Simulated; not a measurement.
# Ti2O3: levels at named points, part 4 of 4

Aim: the gap, band edges and levels at named points of Ti2O3.

unnamed code; DFT PBEsol, scalar-relativistic, plane waves, PAW. Steps at another level of theory say so in their titles or inputs.

### Step 6. Levels with HSE06

Contents of input.yaml:

```yaml
crystal:
  lattice:
    - [2.519749839, 1.4547782479, 4.6253473428]
    - [-2.519749839, 1.4547782479, 4.6253473428]
    - [0.0, -2.9095564957, 4.6253473428]
  atoms:
    - { symbol: Ti, position: [0.3454232009, 0.3454232009, 0.3454232009] }
    - { symbol: Ti, position: [0.1545767991, 0.1545767991, 0.1545767991] }
    - { symbol: Ti, position: [0.6545767991, 0.6545767991, 0.6545767991] }
    - { symbol: Ti, position: [0.8454232009, 0.8454232009, 0.8454232009] }
    - { symbol: O, position: [0.5617886514, 0.9382113486, 0.25] }
    - { symbol: O, position: [0.25, 0.5617886514, 0.9382113486] }
    - { symbol: O, position: [0.9382113486, 0.25, 0.5617886514] }
    - { symbol: O, position: [0.4382113486, 0.0617886514, 0.75] }
    - { symbol: O, position: [0.75, 0.4382113486, 0.0617886514] }
    - { symbol: O, position: [0.0617886514, 0.75, 0.4382113486] }
basis:
  ecutwfc: 420
kpoints:
  mp_grid: { grid: [6, 6, 6] }
  band_path:
    path:
      - [0.0, 0.0, 0.0]
      - [0.5, 0.5, 0.5]
      - [0.7673835103, 0.2326164897, 0.5]
      - [0.5, -0.2326164897, 0.2326164897]
      - [0.5, 0.0, 0.0]
      - [0.3663082449, -0.3663082449, 0.0]
      - [0.6336917551, 0.0, 0.3663082449]
      - [0.5, 0.0, 0.5]
      - [0.44444444, 0.44444444, 0.44444444]
    npoints: 1
hamiltonian:
  xc: hse06
scf:
  occupations: { method: gaussian, width: 0.1 }
  n_extra_bands: 8
output:
  eigenvalues: true
```

Started as:

```console
$ dft run input.yaml --threads 4 --pin off --max-ram 10240MiB --backend cpu --events-out ev --progress --plain --runs-dir out
```

Output:

```text
Warning: RAYON_NUM_THREADS=4 ignored (pool sized by the plan → 4); use --threads N
scf.n_extra_bands = 8 over 42 filled bands (N_el = 84.0): the run solves 50 bands
Engine: dft, x86_64-unknown-linux-gnu
Pseudopotentials: kind: paw
Pseudopotential: Ti, paw, valence charge 12, recommended cutoff 420 eV (normal), Ti.paw
Pseudopotential: O, paw, valence charge 6, recommended cutoff 420 eV (normal), O.paw
Functional definition: HSE06
  parameter a = 0.25
  parameter omega = 0.11/bohr
  exchange = pbe_x - a*pbe_x_sr(omega) + a*exact_x_sr(omega)
  correlation = pbe_c
Crystal: 10 atoms, lattice volume = 101.730 Å³
Basis set: ecut = 420 eV, 1983 PW (Γ)
Bands: 50, of which v1, the nominal top of the filled ones, is band 42 counted from 1 (41 counted from 0)
Symmetry: 12 space group operations
Space group: R-3c (ITA 167), of the structure as read, at distance tolerance 4.7e-5 Å
k-points: 32 of 216
Non-local potential: Ti, projectors of the file, l = 0: 3, l = 1: 2, l = 2: 3, l = 3: 1
Non-local potential: O, projectors of the file, l = 0: 2, l = 1: 2, l = 2: 1
PAW form: soft (Blöchl's): semilocal exchange-correlation on the pseudo side does not see the compensation charge
PAW frozen core: Ti, regenerated for the run's functional, and the local potential with it (the file was generated under x = pbe(κ = 0.804, μ = 0.2195149727645171), c = pbe(β = 0.06672455060314922))
PAW frozen core: O, regenerated for the run's functional, and the local potential with it (the file was generated under x = pbe(κ = 0.804, μ = 0.2195149727645171), c = pbe(β = 0.06672455060314922))
PAW one-centre angular grid: Ti, 590 points (default); XC on 64 Gauss nodes
PAW one-centre angular grid: O, 110 points (default); XC on 96 Gauss nodes
Initial density: superposition of atomic densities (neutral atoms: chi_scale 0, normalization atom), corrected by the library's trained network
Initial wavefunctions: pseudopotential atomic-orbital guess
Functional: x = pbe(κ = 0.804, μ = 0.2195149727645171), c = pbe(β = 0.06672455060314922), warm-up for x = pbe(κ = 0.804, μ = 0.2195149727645171) + 0.25 (exact − pbe) at short range (hse, ω = 0.20786987370883472 Å⁻¹), c = pbe(β = 0.06672455060314922); HSE06 as pw.x's `hse` composes it (authors' and Libxc's form: `xc: wpbeh`)
SCF iter   1: F=—  HF=-13417.280819 eV  |F-HF|=—  |Δ(HF+E_count)|=         —  Δρ=5.61e-3  dr2=1.42e-2  ethr=1.77e-3  ⟨swp⟩=4.7  Hψ=6369  notcnv=0
preconditioner: auto → Kerker (q_TF=auto, 2.643 Å⁻¹)  [metal: Δε(μ)=0.019 eV  Ē_g=9.847 eV  σ=0.100 eV  W_gap=0.11  n_scr=26 (ndim 8)  ℏωp=26.5 eV  f_vac=0.020  D(μ)=4.39/eV (n_scr^D=34)]
SCF iter   2: F=—  HF=-13417.282829 eV  |F-HF|=—  |Δ(HF+E_count)|=   2.01e-3  Δρ=2.93e-3  dr2=4.00e-3  ethr=1.69e-5  ⟨swp⟩=3.0  Hψ=3875  notcnv=0
iter 3 solved again at ethr=2.26e-7 eV; its pass at ethr=4.76e-6 eV (dr2=1.89e-4 eV) is discarded
SCF iter   3: F=—  HF=-13417.283735 eV  |F-HF|=—  |Δ(HF+E_count)|=   9.05e-4  Δρ=5.16e-4  dr2=1.77e-4  ethr=2.26e-7  ⟨swp⟩=5.5  Hψ=7269  notcnv=0
SCF iter   4: F=—  HF=-13417.283843 eV  |F-HF|=—  |Δ(HF+E_count)|=   1.08e-4  Δρ=1.41e-4  dr2=2.21e-5  ethr=2.11e-7  ⟨swp⟩=3.0  Hψ=3447  notcnv=0
SCF iter   5: F=—  HF=-13417.283858 eV  |F-HF|=—  |Δ(HF+E_count)|=   1.48e-5  Δρ=8.14e-5  dr2=7.92e-6  ethr=2.63e-8  ⟨swp⟩=4.7  Hψ=3756  notcnv=0
SCF iter   6: F=—  HF=-13417.283861 eV  |F-HF|=—  |Δ(HF+E_count)|=   2.50e-6  Δρ=5.05e-5  dr2=2.93e-6  ethr=9.42e-9  ⟨swp⟩=4.0  Hψ=3973  notcnv=0
SCF iter   7: F=—  HF=-13417.283861 eV  |F-HF|=—  |Δ(HF+E_count)|=   3.67e-7  Δρ=1.19e-5  dr2=2.26e-7  ethr=3.48e-9  ⟨swp⟩=3.9  Hψ=3620  notcnv=0
SCF iter   8: F=—  HF=-13417.283861 eV  |F-HF|=—  |Δ(HF+E_count)|=   1.11e-7  Δρ=4.34e-6  dr2=2.20e-8  ethr=2.70e-10  ⟨swp⟩=4.6  Hψ=3801  notcnv=0
SCF iter   9: F=-13417.283861 eV  HF=-13417.283861 eV  |F-HF|=5.09e-10  |Δ(HF+E_count)|=   4.59e-9  Δρ=1.01e-6  dr2=8.90e-10  ethr=2.62e-11  ⟨swp⟩=4.7  Hψ=3942  notcnv=0
SCF 1 converged in 9 iterations: F = -13417.283861 eV  dr2 = 8.90e-10
Initial density: handed on by an earlier stage of this run
Initial wavefunctions: those handed on with the density
Functional: x = pbe(κ = 0.804, μ = 0.2195149727645171) + 0.25 (exact − pbe) at short range (hse, ω = 0.20786987370883472 Å⁻¹), c = pbe(β = 0.06672455060314922); HSE06 as pw.x's `hse` composes it (authors' and Libxc's form: `xc: wpbeh`)
Exchange kernel: α = 0.2500, screened, ω = 0.2079 Å⁻¹, Wigner–Seitz truncation, v(0) = 1046.9296 eV·Å³, q-mesh 6×6×6, nearest image of the exchange supercell L = 30.24 Å, pair-density grid 24×24×24, without the augmentation charges, whose exchange is taken in its separable form by FFT convolution over the k-point mesh (sized by the pseudopotential files, 30×32×32 at the most), smooth part of the exact exchange by density-matrix convolution
Frozen-core exchange: fock
iter 1 solved again at ethr=3.96e-4 eV; its pass at ethr=1.00e-1 eV (dr2=3.32e-1 eV) is discarded
SCF iter   1: F=—  HF=-13414.080027 eV  |F-HF|=—  |Δ(HF+E_count)|=         —  Δρ=2.69e-2  dr2=8.86e-1  ethr=3.96e-4  ⟨swp⟩=4.9  Hψ=8222  notcnv=0
eigensolver tolerance schedule calibrated: the retry pair's looser diagonalisation under-reported the residual by θ = 0.59 (0.24/decade); ethr = c·dr2/N_el runs at the constant in force after the calibration composes with the one it found (an armed cap, an earlier calibration), c = 1.7e-2
preconditioner: auto → none  [insulator: Δε(μ)=0.098 eV  Ē_g=12.465 eV  σ=0.100 eV  W_gap=0.51  n_scr=26 (ndim 8)  ℏωp=26.5 eV  f_vac=0.019  D(μ)=1.48/eV (n_scr^D=8)]
SCF iter   2: F=—  HF=-13413.854816 eV  |F-HF|=—  |Δ(HF+E_count)|=   2.25e-1  Δρ=1.88e-2  dr2=3.21e-1  ethr=1.60e-4  ⟨swp⟩=5.0  Hψ=5876  notcnv=0
SCF iter   3: F=—  HF=-13413.786080 eV  |F-HF|=—  |Δ(HF+E_count)|=   6.87e-2  Δρ=3.88e-3  dr2=4.92e-2  ethr=4.80e-5  ⟨swp⟩=4.2  Hψ=5382  notcnv=0
SCF iter   4: F=—  HF=-13413.782744 eV  |F-HF|=—  |Δ(HF+E_count)|=   3.34e-3  Δρ=1.15e-3  dr2=3.77e-2  ethr=1.76e-6  ⟨swp⟩=4.1  Hψ=4865  notcnv=0
SCF iter   5: F=—  HF=-13413.913486 eV  |F-HF|=—  |Δ(HF+E_count)|=   1.31e-1  Δρ=3.00e-3  dr2=2.75e-2  ethr=7.89e-8  ⟨swp⟩=5.8  Hψ=7060  notcnv=0
SCF iter   6: F=—  HF=-13413.958626 eV  |F-HF|=—  |Δ(HF+E_count)|=   4.51e-2  Δρ=1.94e-3  dr2=4.22e-3  ethr=7.89e-8  ⟨swp⟩=6.3  Hψ=7576  notcnv=0
SCF iter   7: F=—  HF=-13413.965411 eV  |F-HF|=—  |Δ(HF+E_count)|=   6.79e-3  Δρ=1.06e-3  dr2=1.36e-3  ethr=7.89e-8  ⟨swp⟩=6.5  Hψ=7165  notcnv=0
SCF iter   8: F=—  HF=-13413.965350 eV  |F-HF|=—  |Δ(HF+E_count)|=   6.18e-5  Δρ=5.62e-4  dr2=3.40e-4  ethr=7.89e-8  ⟨swp⟩=5.8  Hψ=6268  notcnv=0
SCF iter   9: F=-13413.965345 eV  HF=-13413.965347 eV  |F-HF|=1.64e-6  |Δ(HF+E_count)|=   2.73e-6  Δρ=4.81e-5  dr2=1.11e-5  ethr=6.50e-8  ⟨swp⟩=5.3  Hψ=5682  notcnv=0
SCF 2 stopped early in 9 iterations: F = -13413.965345 eV  dr2 = 1.11e-5
hybrid outer 1: dexx = +3.218e-1 eV, tail = 5.80e-4 eV
Exchange kernel: α = 0.2500, screened, ω = 0.2079 Å⁻¹, Wigner–Seitz truncation, v(0) = 1046.9296 eV·Å³, q-mesh 6×6×6, nearest image of the exchange supercell L = 30.24 Å, pair-density grid 24×24×24, without the augmentation charges, whose exchange is taken in its separable form by FFT convolution over the k-point mesh (sized by the pseudopotential files, 30×32×32 at the most), smooth part of the exact exchange by density-matrix convolution
Frozen-core exchange: fock
SCF iter   1: F=—  HF=-13413.963398 eV  |F-HF|=—  |Δ(HF+E_count)|=         —  Δρ=2.72e-4  dr2=5.76e-5  ethr=3.45e-6  ⟨swp⟩=6.2  Hψ=4484  notcnv=0
preconditioner: auto → Kerker (q_TF=auto, 2.643 Å⁻¹)  [metal: Δε(μ)=0.035 eV  Ē_g=11.958 eV  σ=0.100 eV  W_gap=0.19  n_scr=26 (ndim 8)  ℏωp=26.5 eV  f_vac=0.019  D(μ)=0.77/eV (n_scr^D=0)]
SCF iter   2: F=—  HF=-13413.963433 eV  |F-HF|=—  |Δ(HF+E_count)|=   3.51e-5  Δρ=1.72e-4  dr2=2.66e-5  ethr=6.42e-8  ⟨swp⟩=5.4  Hψ=4055  notcnv=0
SCF iter   3: F=—  HF=-13413.963442 eV  |F-HF|=—  |Δ(HF+E_count)|=   8.99e-6  Δρ=1.24e-4  dr2=1.29e-5  ethr=3.11e-8  ⟨swp⟩=5.4  Hψ=4978  notcnv=0
iter 4 solved again at ethr=3.23e-10 eV; its pass at ethr=1.46e-8 eV (dr2=2.72e-7 eV) is discarded
SCF iter   4: F=—  HF=-13413.963438 eV  |F-HF|=—  |Δ(HF+E_count)|=   4.08e-6  Δρ=1.87e-5  dr2=5.22e-7  ethr=3.23e-10  ⟨swp⟩=4.0  Hψ=8118  notcnv=0
SCF iter   5: F=—  HF=-13413.963439 eV  |F-HF|=—  |Δ(HF+E_count)|=   6.20e-7  Δρ=1.70e-5  dr2=3.14e-7  ethr=3.23e-10  ⟨swp⟩=6.2  Hψ=4721  notcnv=0  defer=2
SCF iter   6: F=-13413.963439 eV  HF=-13413.963439 eV  |F-HF|=3.39e-8  |Δ(HF+E_count)|=   1.98e-7  Δρ=6.46e-6  dr2=4.67e-8  ethr=2.93e-10  ⟨swp⟩=6.2  Hψ=4827  notcnv=0  defer=2
SCF 3 converged in 6 iterations: F = -13413.963439 eV  dr2 = 4.67e-8
hybrid outer 2: dexx = +1.055e-4 eV, tail = 6.33e-7 eV, Δε = 8.11e-3 eV (about 3.26e-4 eV left of the loop's levels)
NSCF: frozen V_eff on 9 k-points
hybrid SCF converged: 2 outer / 15 inner (+9 warm-up), last move |dexx| = 1.06e-4 eV, tail = 6.33e-7 eV
Stability not checked: this state was not tested for a lower state beside it, because the functional holds exact exchange (a hybrid, or Hartree-Fock), whose exchange loop this test does not read (fock_operator; see scf.lower_state_search)
Free energy (F): -13413.963444 eV
Frozen-core exchange: fock
Harris-Foulkes:  -13413.963444 eV  (|F-HF|=3.39e-8)
Internal energy: -13413.959612 eV  (E = F + TS)
E sigma→0 (E₀):  -13413.961528 eV
Entropy (-TS):   -0.003833 eV (-0.383 meV/atom)
Fermi energy:    14.424766 eV
--- Per-component energies (eV) ---
  E_band       = -793.007016
  E_kinetic    = 2160.941332
  E_local      = -5109.251342  (includes V_loc(G=0)·N_el)
  E_nonlocal   = 296.281811
  E_hartree    = 1994.955265
  E_xc         = -675.696201
  E_vxc        = -847.472708  (∫ρ·V_xc dr)
  E_exx        = -276.493645  (= α·E_x^exact, valence–valence)
  E_paw        = -5019.282992  (= ΣΔE_a)
  E_vpaw       = -730.450942  (= ΣTr[D̂ρ^β])
  E_aug_tail   = 0.015339  (compensation charges beyond the density's cutoff)
  E_ewald      = -6784.581467
  E_core_change = -0.847711  (= ΣΔE_core)
  E_smearing   = -0.003833  (= −TS)
  E_closure    = 0.000000  (closes the sum)
  Σ components = -13413.963444   (vs F -13413.963444, Δ=0.00e0)
--- Band table (eV; the first three rows and the last of 32) ---
  k-point 0: bands = ["-49.4202", "-49.3417", "-49.3361", "-49.2745", "-24.4214", "-24.4214", "-24.2852", "-24.2852", "-24.2590", "-24.0522", "-24.0522", "-24.0206", "-24.0167", "-24.0167", "-23.5611", "-23.5293", "-10.0798", "-8.8579", "-8.8579", "-8.3426", "-8.3426", "-8.2489", "3.9694", "4.8012", "4.8012", "5.2662", "5.2662", "5.3278", "5.9515", "5.9515", "6.2092", "6.2092", "6.5200", "6.8023", "7.6873", "7.9720", "7.9720", "8.7493", "8.7493", "8.7630", "12.6565", "14.3814", "14.4200", "14.4200", "15.1783", "15.1783", "15.2076", "15.2076", "16.0551", "16.0551"]
  k-point 1: bands = ["-49.4146", "-49.3476", "-49.3313", "-49.2790", "-24.4214", "-24.4178", "-24.3050", "-24.2657", "-24.2350", "-24.0560", "-24.0496", "-24.0459", "-24.0210", "-24.0095", "-23.5639", "-23.5342", "-9.9438", "-8.8456", "-8.8352", "-8.4261", "-8.3899", "-8.3095", "4.1173", "4.8302", "4.9302", "5.0038", "5.1728", "5.4509", "5.9867", "6.0455", "6.0699", "6.2842", "6.6099", "7.1924", "7.5020", "7.9449", "7.9945", "8.2985", "8.5991", "8.6346", "12.7539", "13.8092", "14.5256", "14.8545", "15.2179", "15.2519", "15.2556", "15.3681", "15.9341", "16.0119"]
  k-point 2: bands = ["-49.3996", "-49.3612", "-49.3208", "-49.2909", "-24.4079", "-24.3942", "-24.3437", "-24.2392", "-24.1906", "-24.1323", "-24.0608", "-24.0419", "-24.0093", "-23.9983", "-23.5668", "-23.5476", "-9.5822", "-8.8240", "-8.7656", "-8.6410", "-8.5078", "-8.4717", "4.3946", "4.8719", "4.9491", "5.0562", "5.1711", "5.5818", "5.9529", "6.1168", "6.1235", "6.4855", "6.7008", "7.1186", "7.4400", "7.5537", "7.8345", "7.9695", "8.3285", "8.5198", "12.9202", "13.3186", "14.7222", "14.8821", "15.2956", "15.2993", "15.6720", "15.7113", "15.8427", "15.9786"]
  k-point 31: bands = ["-49.3887", "-49.3887", "-49.2976", "-49.2976", "-24.3713", "-24.3713", "-24.3713", "-24.3713", "-24.0963", "-24.0963", "-24.0164", "-24.0164", "-24.0164", "-24.0164", "-23.5967", "-23.5967", "-9.2127", "-9.2127", "-8.6044", "-8.6044", "-8.6044", "-8.6044", "5.2148", "5.2148", "5.2148", "5.2148", "5.2550", "5.2550", "6.0335", "6.0335", "6.0335", "6.0335", "6.1568", "6.1568", "7.8064", "7.8064", "8.0265", "8.0265", "8.0265", "8.0265", "14.2967", "14.2967", "15.1759", "15.1759", "15.1759", "15.1759", "15.5211", "15.5211", "15.5211", "15.5211"]
```

It took 7.3 min on 4 threads of Intel Xeon at 2.70GHz, shared host; peak memory 4.9 GiB.

Levels at named points, in eV from the top of the last band filled by count:

```csv
point,band 40,band 41,band 42,band 43,band 44,band 45
Γ,-5.69,-1.80,-0.07,-0.04,-0.04,0.72
T,-6.43,-0.16,-0.16,0.72,0.72,0.72
H_2,-6.14,-1.36,-1.36,0.22,0.22,0.85
H_0,-6.14,-1.36,-1.36,0.22,0.22,0.85
L,-5.94,-1.40,-1.40,0.41,0.41,0.84
S_0,-5.91,-1.58,-1.40,0.13,0.35,0.84
S_2,-5.91,-1.58,-1.40,0.13,0.35,0.84
F,-5.95,-1.38,-1.26,0.09,0.14,0.70
top*,-6.29,-0.33,-0.05,0.67,0.67,0.73
```

* Points where the relaxation's level has its edges, typed into the path; another level's edges can lie beside them.

### Step 7. All levels side by side

```csv
level,k mesh,gap (eV),least direct gap (eV),top at,bottom at,CPU time (s)
PBEsol on the hybrid's mesh,6×6×6,0.00,0.00,T,Γ,16
HSE06,6×6×6,0.00,0.04,"(0.33, 0.33, 0.33)",Γ,1500
```

Gaps are by band count over the mesh and the named points; a gap of 0 means that the bands overlap or touch.

### Step 8. What came out

The summary covers parts 1 to 4. Changes of volume or cell count from the first structure of part 1.

```
                                                               quantity                                                                        value
                                            relaxed cell (conventional)  a = 5.039 Å, b = 5.039 Å, c = 13.876 Å, α = 90.00°, β = 90.00°, γ = 120.00°
                                                   space group (0.01 Å)                                                               R-3c (No. 167)
                                                                 volume                                                                10.17 Å³/atom
formation energy (elements from runs with the same settings, not shown)                                                                -3.01 eV/atom
                                                             gap, HSE06                                                                      0.00 eV
```

Relaxation lowered the volume by 3.4 %. Against the measured lattice constant c of Ti2O3, 13.61 Å (300 K; quoted in “Metallic ground states of undoped Ti2O3 films induced by elongated c-axis lattice constant”, 2020, pmc:7747712), the calculated 13.876 Å is off by +2.0 %. That is the cell relaxed with PBEsol, without thermal expansion or zero-point motion. At HSE06 the bands touch or overlap. Measured gap of Ti2O3: 0.2 eV (optical; quoted in “The c-axis dimer and its electronic break-up: the insulator-to-metal transition in Ti2O3”, 2017, arxiv:1710.08771). This calculation gives 0.00 eV (-0.20 eV). That is HSE06, the nearest rung, at the geometry relaxed with PBEsol, without temperature or excitons. Spin polarisation is off in the runs that give these values; a magnetic solution could lie lower.
